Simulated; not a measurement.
# LiTlPd2: one crystal by all-electron and frozen-core methods

The same cell of LiTlPd2 is computed with LAPW, all electrons, frozen-core PAW and all-electron PAW on datasets made for the crystal, to set the results side by side.

Computed with an electronic-structure code (DFT r²SCAN, scalar-relativistic, unless a step's input says otherwise).

**1. The structure to begin with**

It takes space group I4/mmm (No. 139, tetragonal). Conventional cell: a = 4.153 Å, b = 4.153 Å, c = 7.515 Å, α = 90.00°, β = 90.00°, γ = 90.00°. Around Li (site symmetry 4/mmm) lie 8 Pd at 2.80 Å and 4 Tl at 2.94 Å. Tl (site symmetry 4/mmm) is surrounded by 8 Pd at 2.80 Å and 4 Li at 2.94 Å. Pd (site symmetry -4m2) is surrounded by 4 Li at 2.80 Å and 4 Tl at 2.80 Å and 4 Pd at 2.94 Å.

As a file:

```cif
data_structure
_symmetry_space_group_name_H-M 'I4/mmm'
_symmetry_Int_Tables_number 139
_cell_length_a 4.1527
_cell_length_b 4.1527
_cell_length_c 7.5155
_cell_angle_alpha 90.000
_cell_angle_beta 90.000
_cell_angle_gamma 90.000
_cell_volume 129.60
loop_
_atom_site_label
_atom_site_type_symbol
_atom_site_symmetry_multiplicity
_atom_site_Wyckoff_symbol
_atom_site_fract_x
_atom_site_fract_y
_atom_site_fract_z
_atom_site_occupancy
Li1 Li 2 b 0.50000 0.50000 0.00000 1
Tl1 Tl 2 a 0.00000 0.00000 0.00000 1
Pd1 Pd 4 d 0.00000 0.50000 0.25000 1
```

The file gives the conventional cell by its symmetry; the runs use the cell typed in the input.

Structure from a Materials Project entry, not relaxed further.

Atoms are numbered in the order of the input: Li1, Tl2, Pd3, Pd4.

**2. LAPW, all electrons**

Contents of input.yaml:

```yaml
crystal:
  lattice:
    - [-2.0763265, 2.0763265, 3.75774051]
    - [2.0763265, -2.0763265, 3.75774051]
    - [2.0763265, 2.0763265, -3.75774051]
  atoms:
    - { symbol: Li, position: [0.5, 0.5, 0.0] }
    - { symbol: Tl, position: [0.0, 0.0, 0.0] }
    - { symbol: Pd, position: [0.75, 0.25, 0.5] }
    - { symbol: Pd, position: [0.25, 0.75, 0.5] }
kpoints:
  mp_grid: { grid: [12, 12, 12] }
  band_path:
    path:
      - [0.0, 0.0, 0.0]
      - [0.0, 0.0, 0.5]
      - [0.25, 0.25, 0.25]
      - [0.0, 0.5, 0.0]
      - [0.0, 0.0, 0.0]
      - [0.5, 0.5, -0.5]
      - [0.3263269185, 0.6736730815, -0.3263269185]
      - [-0.3263269185, 0.3263269185, 0.3263269185]
      - [0.0, 0.0, 0.0]
    npoints: 14
scf:
  occupations: { method: fermi_dirac, width: 0.05 }
hamiltonian:
  xc: r2scan
  pseudopotentials: { kind: all_electron, lapw: { basis_error: 0.001 } }
output:
  forces: true
  stress: true
  eigenvalues: true
  populations: true
  dos: { projected: true, de: 0.2, e_range: [-14, 8] }
```

Run with:

```
dft run input.yaml --threads 1 --pin off --max-ram 4096MiB --backend cpu --events-out ev --progress --plain --runs-dir out
```

Output (excerpt; [...] marks lines left out):

```text
Li: projections on atomic orbitals take those of the free atom 1s2 2s1, of charge +0.00 (hamiltonian.pseudopotentials.projection_atoms)
Tl: projections on atomic orbitals take those of the free atom 1s2 2s2 2p6 3s2 3p6 3d10 4s2 4p6 4d10 4f14 5s2 5p6 5d10 6s2 6p1, of charge +0.00 (hamiltonian.pseudopotentials.projection_atoms)
Pd: projections on atomic orbitals take those of the free atom 1s2 2s2 2p6 3s2 3p6 3d10 4s2 4p6 4d10, of charge +0.00 (hamiltonian.pseudopotentials.projection_atoms)
LAPW: plane waves up to 8.291 Å⁻¹, error target 1.0e-3 eV per atom; small_component_spin mean_spin; Li in spheres of 1.413 Å, 3 of its electrons in bands, Dirac shells []; Pd in spheres of 1.387 Å, 28 of its electrons in bands, Dirac shells []; Tl in spheres of 1.413 Å, 45 of its [...]
Pseudopotentials: kind: all_electron
Pseudopotential: Li, LAPW, valence charge 3, Koelling and Harmon's equation, gaussian nucleus
Pseudopotential: Tl, LAPW, valence charge 45, Koelling and Harmon's equation, gaussian nucleus
Pseudopotential: Pd, LAPW, valence charge 28, Koelling and Harmon's equation, gaussian nucleus
Functional definition: r2SCAN
[...]
Crystal: 4 atoms, lattice volume = 64.800 Å³
Basis set: ecut = 261.89543844407495 eV, 637 PW (Γ), FFT grids on a1+a3, a2+a3, a3, exchange–correlation at level 3
Bands: 63, of which v1, the nominal top of the filled ones, is band 52 counted from 1 (51 counted from 0)
Symmetry: 16 space group operations
Space group: I4/mmm (ITA 139), of the structure as read, at distance tolerance 4.0e-5 Å
k-points: 163 of 1728
[...]
SCF iter   1: F=—  HF=-825703.076527 eV  |F-HF|=—  |Δ(HF+E_count)|=         —  Δρ=5.11e-2  dr2=2.62e0  dr2_τ=7.77e0  ethr=2.52e-3  ⟨swp⟩=2.0  Hψ=61314  notcnv=0
[...]
the basis was enlarged: its passes take 1.6 MiB over the memory plan, 1 of 1 planned eigensolver slots
[...]
SCF iter   9: F=-825700.799876 eV  HF=-825700.799876 eV  |F-HF|=2.79e-9  |Δ(HF+E_count)|=   5.34e-8  Δρ=2.03e-6  dr2=2.58e-9  dr2_τ=1.21e-8  ethr=6.19e-11  ⟨swp⟩=3.0  Hψ=31459  notcnv=0
[...]
NSCF: frozen V_eff on 113 k-points
SCF converged after 9 iterations
Free energy (F): -825700.799876 eV
[...]
E sigma→0 (E₀):  -825700.796224 eV
Entropy (-TS):   -0.007305 eV (-1.826 meV/atom)
Fermi energy:    17.342976 eV
[...]
--- Forces (eV/Å), atoms counted from 1 ---
  atom   1  Li    -0.00000000     0.00000000     0.00000000
  atom   2  Tl     0.00000000     0.00000000     0.00000000
  atom   3  Pd     0.00000000     0.00000000     0.00000000
  atom   4  Pd     0.00000000    -0.00000000     0.00000000
[...]
--- Stress (GPa, compression-positive) ---
       -0.296615       0.000000       0.000000
        0.000000      -0.296615       0.000000
        0.000000       0.000000      -0.434753
  P = ⅓ Tr σ = -0.3427 GPa (-3.427 kbar)
--- Band table (eV; the first three rows and the last of 163) ---
[...]
--- Löwdin populations: 4 sites ---
  site symbol       q [e]
     0     Li      2.5028
     1     Tl     82.2803
     2     Pd     45.4721
     3     Pd     45.4721
  spilling = 0.001550 (of n_electrons = 176.000000)
```

It took 2.2 min on 1 thread of Intel Xeon 6975P-C (Granite Rapids), shared host.

This run gives: pressure -0.34 GPa; no gap.

At the corners of the path (eV, zero at the Fermi level):

| point | band 49 | band 50 | band 51 | band 52 | band 53 | band 54 | band 55 |
| --- | --- | --- | --- | --- | --- | --- | --- |
| Γ | -1.69 | -1.31 | -0.51 | 2.42 | 4.06 | 5.69 | 5.69 |
| X | -1.83 | -1.79 | -1.56 | -1.27 | -0.44 | 0.72 | 3.99 |
| P | -2.21 | -1.91 | -1.71 | -0.64 | 0.36 | 0.36 | 4.83 |
| N | -2.38 | -2.33 | -2.14 | -1.78 | 2.69 | 2.85 | 4.83 |
| Γ | -1.69 | -1.31 | -0.51 | 2.42 | 4.06 | 5.69 | 5.69 |
| M | -2.26 | -2.03 | -1.34 | -0.52 | 0.50 | 0.50 | 6.19 |
| S | -2.10 | -2.05 | -1.82 | -1.30 | -1.23 | 2.85 | 6.28 |
| S0 | -2.10 | -2.05 | -1.82 | -1.30 | -1.23 | 2.85 | 6.28 |
| Γ | -1.69 | -1.31 | -0.51 | 2.42 | 4.06 | 5.69 | 5.69 |

States per cell, counted by energy window (eV from the Fermi level, on a grid of 0.20 eV):

| from | to | total | Pd 4d | Tl 6p | Tl 6s |
| --- | --- | --- | --- | --- | --- |
| -10 | -9 | 0.03 | 0.00 | 0.00 | 0.01 |
| -9 | -8 | 0.56 | 0.04 | 0.06 | 0.30 |
| -8 | -7 | 1.41 | 0.28 | 0.08 | 0.95 |
| -7 | -6 | 0.00 | 0.00 | 0.00 | 0.00 |
| -6 | -5 | 0.04 | 0.01 | 0.03 | 0.00 |
| -5 | -4 | 1.97 | 1.09 | 0.73 | 0.02 |
| -4 | -3 | 6.19 | 5.41 | 0.63 | 0.01 |
| -3 | -2 | 6.59 | 6.10 | 0.28 | 0.05 |
| -2 | -1 | 5.76 | 5.23 | 0.26 | 0.11 |
| -1 | 0 | 1.33 | 0.62 | 0.49 | 0.09 |
| 0 | 1 | 1.13 | 0.34 | 0.60 | 0.06 |
| 1 | 2 | 1.30 | 0.31 | 0.75 | 0.06 |
| 2 | 3 | 0.91 | 0.14 | 0.56 | 0.05 |
| 3 | 4 | 0.78 | 0.07 | 0.33 | 0.05 |
| 4 | 5 | 1.11 | 0.06 | 0.23 | 0.06 |

**3. Frozen-core PAW**

input.yaml, as its differences from that of step 2:

```diff
@@ -28,3 +28,3 @@
   xc: r2scan
-  pseudopotentials: { kind: all_electron, lapw: { basis_error: 0.001 } }
+  pseudopotentials: { kind: paw }
 output:
@@ -33,3 +33,9 @@
   eigenvalues: true
+  efg: { contact_densities: true }
   populations: true
+  bader: true
   dos: { projected: true, de: 0.2, e_range: [-14, 8] }
+  write_density: true
+  write_potential: true
+  elf: true
+  volumetric_format: npy
```

Run with:

```
dft run input.yaml --threads 1 --pin off --max-ram 4096MiB --backend cpu --events-out ev --progress --plain --runs-dir out
```

Output:

```text
Pd, Tl: output.efg is read without spin–orbit coupling, which moves field gradients at and beside such atoms by some per cent and up to a factor of two; PAW files take it under magnetization.noncollinear and magnetization.spin_orbit
Engine: dft
Pseudopotentials: kind: paw
Pseudopotential: Li, paw, valence charge 3, recommended cutoff 500 eV (meta_gga)
Pseudopotential: Tl, paw, valence charge 13, recommended cutoff 500 eV (meta_gga)
Pseudopotential: Pd, paw, valence charge 18, recommended cutoff 500 eV (meta_gga)
[... 1 set-up line as earlier in the session ...]
  parameter k0 = 0.174
  parameter k1 = 0.065
  parameter a1 = 4.9479
  exchange = r2scan_x(k0 = k0, k1 = k1, a1 = a1)
  correlation = r2scan_c
Crystal: 4 atoms, lattice volume = 64.800 Å³
Basis set: ecut = 500 eV, 1677 PW (Γ), exchange–correlation on 144×144×144 points (64 copies of the dense FFT grid, shifted against one another)
Bands: 32, of which v1, the nominal top of the filled ones, is band 26 counted from 1 (25 counted from 0)
[... 2 set-up lines as earlier in the session ...]
k-points: 163 of 1728
Non-local potential: Li, projectors of the file, l = 0: 3, l = 1: 2, l = 2: 1
Non-local potential: Tl, projectors of the file, l = 0: 2, l = 1: 2, l = 2: 2, l = 3: 1
Non-local potential: Pd, projectors of the file, l = 0: 2, l = 1: 2, l = 2: 2, l = 3: 1
PAW form: soft (Blöchl's): semilocal exchange-correlation on the pseudo side does not see the compensation charge
PAW frozen core: Tl, regenerated for the run's functional (the file was generated under x = pbe(κ = 0.804, μ = 0.2195149727645171), c = pbe(β = 0.06672455060314922))
PAW frozen core: Pd, regenerated for the run's functional (the file was generated under x = pbe(κ = 0.804, μ = 0.2195149727645171), c = pbe(β = 0.06672455060314922))
PAW one-centre angular grid: Li, 302 points (default); XC on 327 of its mesh's 2665 points in the sphere
PAW one-centre angular grid: Tl, 590 points (default); XC on 160 Gauss nodes
PAW one-centre angular grid: Pd, 590 points (default); XC on 160 Gauss nodes
Initial density: superposition of atomic densities (neutral atoms: chi_scale 0, normalization atom), corrected by the library's trained network
Initial wavefunctions: pseudopotential atomic-orbital guess
Functional: x = r2scan, c = r2scan; τ floored in thin density (d = 2e-4 eV/Å³)
SCF iter   1: F=—  HF=-25636.853184 eV  |F-HF|=—  |Δ(HF+E_count)|=         —  Δρ=1.30e-2  dr2=9.06e-2  dr2_τ=3.40e-2  ethr=1.77e-3  ⟨swp⟩=6.1  Hψ=21302  notcnv=0  defer=4
preconditioner: auto → Kerker (q_TF=auto, 2.630 Å⁻¹)  [metal: Δε(μ)=0.020 eV  Ē_g=11.175 eV  σ=0.050 eV  W_gap=0.10  n_scr=14 (ndim 8)  ℏωp=26.9 eV  f_vac=0.000  D(μ)=0.86/eV (n_scr^D=0)]
SCF iter   2: F=—  HF=-25636.883704 eV  |F-HF|=—  |Δ(HF+E_count)|=   3.05e-2  Δρ=5.98e-3  dr2=1.38e-2  dr2_τ=1.65e-3  ethr=1.74e-4  ⟨swp⟩=2.1  Hψ=9122  notcnv=0  defer=157
SCF iter   3: F=—  HF=-25636.882498 eV  |F-HF|=—  |Δ(HF+E_count)|=   1.21e-3  Δρ=2.37e-3  dr2=5.57e-3  dr2_τ=2.40e-4  ethr=2.66e-5  ⟨swp⟩=2.4  Hψ=8661  notcnv=0  defer=157
SCF iter   4: F=—  HF=-25636.881672 eV  |F-HF|=—  |Δ(HF+E_count)|=   8.27e-4  Δρ=7.50e-4  dr2=8.04e-4  dr2_τ=1.83e-5  ethr=1.07e-5  ⟨swp⟩=2.2  Hψ=7663  notcnv=0  defer=157
SCF iter   5: F=—  HF=-25636.881667 eV  |F-HF|=—  |Δ(HF+E_count)|=   4.93e-6  Δρ=3.89e-4  dr2=1.38e-4  dr2_τ=2.00e-6  ethr=1.55e-6  ⟨swp⟩=2.2  Hψ=6895  notcnv=0  defer=157
SCF iter   6: F=—  HF=-25636.881657 eV  |F-HF|=—  |Δ(HF+E_count)|=   9.53e-6  Δρ=8.74e-5  dr2=4.35e-6  dr2_τ=1.98e-7  ethr=2.66e-7  ⟨swp⟩=2.0  Hψ=7859  notcnv=0  defer=157
SCF iter   7: F=—  HF=-25636.881664 eV  |F-HF|=—  |Δ(HF+E_count)|=   7.05e-6  Δρ=2.04e-5  dr2=2.56e-7  dr2_τ=2.34e-8  ethr=8.36e-9  ⟨swp⟩=2.0  Hψ=7998  notcnv=0  defer=157
SCF iter   8: F=-25636.881664 eV  HF=-25636.881664 eV  |F-HF|=2.29e-8  |Δ(HF+E_count)|=   3.42e-7  Δρ=6.53e-6  dr2=3.05e-8  dr2_τ=5.52e-10  ethr=1.92e-10  ⟨swp⟩=10.9  Hψ=33868  notcnv=0
SCF 1 converged in 8 iterations: F = -25636.881664 eV  dr2 = 3.05e-8
NSCF: frozen V_eff on 113 k-points
SCF converged after 8 iterations
Free energy (F): -25636.881664 eV
Harris-Foulkes:  -25636.881664 eV  (|F-HF|=2.29e-8)
Internal energy: -25636.874359 eV  (E = F + TS)
E sigma→0 (E₀):  -25636.878012 eV
Entropy (-TS):   -0.007305 eV (-1.826 meV/atom)
Fermi energy:    14.297271 eV
--- Per-component energies (eV) ---
  E_band       = -509.500891
  E_kinetic    = 1395.087668
  E_local      = -5462.802207  (includes V_loc(G=0)·N_el)
  E_nonlocal   = 719.967292
  E_hartree    = 2214.324766
  E_xc         = -548.956327
  E_vxc        = -636.992637  (∫ρ·V_xc dr)
  E_paw        = -17764.237745  (= ΣΔE_a)
  E_vpaw       = -1001.148452  (= ΣTr[D̂ρ^β])
  E_aug_tail   = 0.000131  (compensation charges beyond the density's cutoff)
  E_vtau       = 47.728405  (kinetic-family band-sum trace: ∫τ·v_τ [+ j·A + Jᵃ·Aᵃ] dr)
  E_ewald      = -6190.393525
  E_core_change = 0.135588  (= ΣΔE_core)
  E_smearing   = -0.007305  (= −TS)
  E_closure    = 0.000000  (closes the sum)
  Σ components = -25636.881664   (vs F -25636.881664, Δ=0.00e0)
--- Forces (eV/Å), atoms counted from 1 ---
  atom   1  Li    -0.00000000     0.00000000     0.00000000
  atom   2  Tl    -0.00000000     0.00000000     0.00000000
  atom   3  Pd     0.00000000     0.00000000     0.00000000
  atom   4  Pd    -0.00000000     0.00000000     0.00000000
  max |Σ_I F_I| component: 9.02e-17 eV/Å
--- Stress (GPa, compression-positive) ---
       -0.326949       0.000000      -0.000000
        0.000000      -0.326949      -0.000000
        0.000000       0.000000      -0.482441
  P = ⅓ Tr σ = -0.3788 GPa (-3.788 kbar)
--- PAW observables at the nuclei: V_zz in 10²¹ V/m², potentials from the cell's mean, atoms counted from 1 ---
  atom   1  Li V_zz =    -0.105867   η = 0.0000   by run symmetry: allowed
            electrostatic potential = -178.926194 V   contact ρ = 94.218752 e/Å³
  atom   2  Tl V_zz =   -15.606972   η = 0.0000   by run symmetry: allowed
            electrostatic potential = -17138.416066 V   contact ρ = 15276698.155066 e/Å³
  atom   3  Pd V_zz =    +6.462915   η = 0.0000   by run symmetry: allowed
            electrostatic potential = -7251.177889 V   contact ρ = 865056.054176 e/Å³
  atom   4  Pd V_zz =    +6.462915   η = 0.0000   by run symmetry: allowed
            electrostatic potential = -7251.177889 V   contact ρ = 865056.054176 e/Å³
--- Band table (eV; the first three rows and the last of 163) ---
  k-point 0: bands = ["-72.2187", "-72.2022", "-37.1879", "-37.1721", "-37.1649", "-37.1649", "-37.0601", "-37.0601", "-33.0615", "2.2019", "2.2637", "2.2637", "2.2948", "2.3244", "4.9522", "9.7679", "10.1705", "10.1705", "10.4439", "10.6796", "12.5044", "12.5044", "12.6063", "12.9889", "13.7864", "16.7125", "18.3553", "19.9878", "19.9878", "20.1178", "20.1178", "20.5501"]
  k-point 1: bands = ["-72.2181", "-72.2028", "-37.1872", "-37.1728", "-37.1657", "-37.1573", "-37.0680", "-37.0595", "-33.0614", "2.2123", "2.2573", "2.2646", "2.3042", "2.3180", "5.0594", "9.8565", "10.1110", "10.2482", "10.5134", "10.7325", "12.3097", "12.4943", "12.5823", "12.9093", "13.5845", "16.9968", "18.0424", "18.6026", "19.4276", "19.6665", "20.4737", "22.0552"]
  k-point 2: bands = ["-72.2166", "-72.2043", "-37.1852", "-37.1747", "-37.1677", "-37.1364", "-37.0896", "-37.0578", "-33.0613", "2.2395", "2.2413", "2.2674", "2.2995", "2.3313", "5.3697", "9.9732", "10.1154", "10.4771", "10.6237", "10.9404", "11.8722", "12.4244", "12.4815", "12.7012", "13.1440", "17.1227", "17.3385", "17.4248", "18.6681", "19.0530", "21.2725", "21.5535"]
  k-point 162: bands = ["-72.2184", "-72.2024", "-37.1951", "-37.1665", "-37.1649", "-37.1649", "-37.0600", "-37.0600", "-33.0606", "2.0974", "2.2199", "2.2199", "2.2874", "2.3698", "6.6226", "8.7793", "10.3418", "10.7827", "11.6657", "11.6657", "11.9167", "12.0345", "12.0345", "12.2627", "12.9520", "13.7812", "14.7925", "14.7925", "20.4882", "21.0212", "24.1061", "25.9792"]
--- Löwdin populations: 4 sites ---
  site symbol       q [e]
     0     Li      2.5089
     1     Tl     14.2398
     2     Pd     17.4719
     3     Pd     17.4719
  spilling = 0.005911 (of n_electrons = 52.000000)
--- Bader charges: 4 sites ---
  site symbol  charge [e]  shift [e]
     0     Li      0.8646     0.0007
     1     Tl      0.1247     0.0000
     2     Pd     -0.4947     0.0003
     3     Pd     -0.4947     0.0003
  estimated error of the sums over rays = 3.1e-4 e
```

It took 47 s on 1 thread of Intel Xeon 6975P-C (Granite Rapids), shared host.

This run gives: pressure -0.38 GPa; no gap; Vzz Li1 -0.11 (η = 0.00), Tl2 -15.61 (η = 0.00), Pd3 6.46 (η = 0.00) (10²¹ V/m²).

| atom | Bader charge (e) | basin volume (Å³) |
| --- | --- | --- |
| Li1 | +0.86 | 3.37 |
| Tl2 | +0.12 | 20.63 |
| Pd3 | -0.49 | 20.40 |

The fields are shown in the conventional cell of this run's space group, carried over from its grid by interpolation.

Density in a lattice plane of the grid's cell (edges 4.15 and 7.52 Å, at 0.000 of the third edge), which holds Li and Tl and Pd.

Values in e/Å³, 12 rows by 6 columns:
```
 2.82  0.92  0.24  0.27  0.24  0.92
 0.30  0.25  1.09  5.27  1.08  0.25
 0.10  0.19  3.95 13.64  3.95  0.19
 0.08  0.13  1.06  5.27  1.06  0.13
 0.32  0.08  0.16  0.27  0.16  0.08
 9.49  0.20  0.08  0.10  0.08  0.20
 0.32  0.08  0.16  0.27  0.16  0.08
 0.08  0.13  1.06  5.27  1.06  0.13
 0.10  0.19  3.95 13.64  3.95  0.19
 0.30  0.25  1.08  5.27  1.09  0.25
 2.82  0.92  0.24  0.27  0.24  0.92
 9.27  2.29  0.21  0.10  0.21  2.29
```
Columns run along the first of these edges and rows up along the second, over one cell in 6 and 12 even steps from the bottom left corner. Atoms in the plane (fractional): Li at (0.00, 0.50), Tl at (0.00, 0.00), Pd at (0.50, 0.75), Pd at (0.50, 0.25).

ELF in the same plane.

Values, 12 rows by 6 columns:
```
0.22 0.34 0.22 0.21 0.22 0.34
0.26 0.22 0.35 0.53 0.35 0.22
0.18 0.18 0.53 0.23 0.53 0.18
0.15 0.22 0.37 0.53 0.37 0.22
0.15 0.06 0.22 0.21 0.22 0.06
0.96 0.07 0.16 0.18 0.16 0.07
0.15 0.06 0.22 0.21 0.22 0.06
0.15 0.22 0.37 0.53 0.37 0.22
0.18 0.18 0.53 0.23 0.53 0.18
0.26 0.22 0.35 0.53 0.35 0.22
0.22 0.34 0.22 0.21 0.22 0.34
0.02 0.28 0.25 0.18 0.25 0.28
```
Columns run along the first of these edges and rows up along the second, over one cell in 6 and 12 even steps from the bottom left corner. Atoms in the plane (fractional): Li at (0.00, 0.50), Tl at (0.00, 0.00), Pd at (0.50, 0.75), Pd at (0.50, 0.25).

Both are smooth fields of the valence electrons: close to the nuclei they are not physical.

**4. All-electron PAW on datasets made for the crystal**

input.yaml, as its differences from that of step 3:

```diff
@@ -23,3 +23,3 @@
       - [0.0, 0.0, 0.0]
-    npoints: 14
+    npoints: 8
 scf:
@@ -28,3 +28,3 @@
   xc: r2scan
-  pseudopotentials: { kind: paw }
+  pseudopotentials: { kind: all_electron, datasets: crystal }
 output:
@@ -34,8 +34 @@
   efg: { contact_densities: true }
-  populations: true
-  bader: true
-  dos: { projected: true, de: 0.2, e_range: [-14, 8] }
-  write_density: true
-  write_potential: true
-  elf: true
-  volumetric_format: npy
```

Run with:

```
dft run input.yaml --threads 1 --pin off --max-ram 4096MiB --backend cpu --events-out ev --progress --plain --runs-dir out
```

Output (excerpt; [...] marks lines left out):

```text
[...]
Pd, Tl: output.efg is read without spin–orbit coupling, which moves field gradients at and beside such atoms by some per cent and up to a factor of two; PAW files take it under magnetization.noncollinear and magnetization.spin_orbit
[...]
[... 1 set-up line as earlier in the session ...]
Pseudopotential: Li, paw, valence charge 1, recommended cutoff 260 eV (normal), Koelling and Harmon's equation, gaussian nucleus
Pseudopotential: Tl, paw, valence charge 21, recommended cutoff 260 eV (normal), Koelling and Harmon's equation, gaussian nucleus
Pseudopotential: Pd, paw, valence charge 18, recommended cutoff 260 eV (normal), Koelling and Harmon's equation, gaussian nucleus
[... 1 set-up line as earlier in the session ...]
[...]
Crystal: 4 atoms, lattice volume = 64.800 Å³
Basis set: ecut = 260 eV, 637 PW (Γ), exchange–correlation on 108×108×108 points (27 copies of the dense FFT grid, shifted against one another)
[...]
--- Stress (GPa, compression-positive) ---
       -0.305786       0.000000       0.000000
        0.000000      -0.305786       0.000000
       -0.000000       0.000000      -0.441794
  P = ⅓ Tr σ = -0.3511 GPa (-3.511 kbar)
--- PAW observables at the nuclei: V_zz in 10²¹ V/m², potentials from the cell's mean, atoms counted from 1 ---
  atom   1  Li V_zz =    -0.088229   η = 0.0000   by run symmetry: allowed
            electrostatic potential = -178.751492 V   contact ρ = 94.221264 e/Å³
  atom   2  Tl V_zz =   -16.325554   η = 0.0000   by run symmetry: allowed
            electrostatic potential = -17137.522931 V   contact ρ = 15240822.920891 e/Å³
  atom   3  Pd V_zz =    +6.502268   η = 0.0000   by run symmetry: allowed
            electrostatic potential = -7252.092086 V   contact ρ = 864239.688379 e/Å³
  atom   4  Pd V_zz =    +6.502268   η = 0.0000   by run symmetry: allowed
            electrostatic potential = -7252.092086 V   contact ρ = 864239.688379 e/Å³
--- Band table (eV; the first three rows and the last of 163) ---
[...]
```

It took 1.9 min on 1 thread of Intel Xeon 6975P-C (Granite Rapids), shared host.

This run gives: pressure -0.35 GPa; no gap; Vzz Li1 -0.09 (η = 0.00), Tl2 -16.33 (η = 0.00), Pd3 6.50 (η = 0.00) (10²¹ V/m²).

| atom | contact density (e/Å³) |
| --- | --- |
| Li1 | 94.22126 |
| Tl2 | 1.524082e+07 |
| Pd3 | 864239.7 |

**5. Comparison**

| method | pressure (GPa) | Vzz Li1 (10²¹ V/m²) | Vzz Tl2 (10²¹ V/m²) | Vzz Pd3 (10²¹ V/m²) | SCF cycles, all passes |
| --- | --- | --- | --- | --- | --- |
| LAPW | -0.34 | – | – | – | 9 |
| PAW | -0.38 | -0.11 | -15.61 | 6.46 | 8 |
| crystal datasets | -0.35 | -0.09 | -16.33 | 6.50 | 15 |

**6. What came out**

| quantity | value |
| --- | --- |
| pressure | LAPW -0.34, PAW -0.38, crystal datasets -0.35 GPa |
| gap (LAPW) | none |
| Bader charges (PAW) | Li1 +0.86, Tl2 +0.12, Pd3 -0.49 e |

The pressure is within half a GPa of zero, so the volume is close to equilibrium at this level. Bands cross the Fermi level: the crystal is a metal at this level. Tl 6p carries the largest share, 57 %, of the projected states within 0.3 eV of the Fermi level. The projection holds only the free atom's occupied shells (Li 2s, Tl 6s, Tl 6p, Pd 4d in this range). The field gradient at Tl2, the largest by crystal datasets, is -15.61 by PAW and -16.33 by crystal datasets (10²¹ V/m²), within 5 %. No spin–orbit coupling: at heavy atoms the gradients can be off by tens of per cent for that reason. In pressure, PAW differs from LAPW by -0.04 GPa. The price, with the outputs that each input asks for: 2.2 min for LAPW against 47 s for PAW, about 2.8 to one. Spin-orbit coupling is left out, though the cell holds Tl; in elements this heavy it can shift bands and gaps by tenths of an eV.
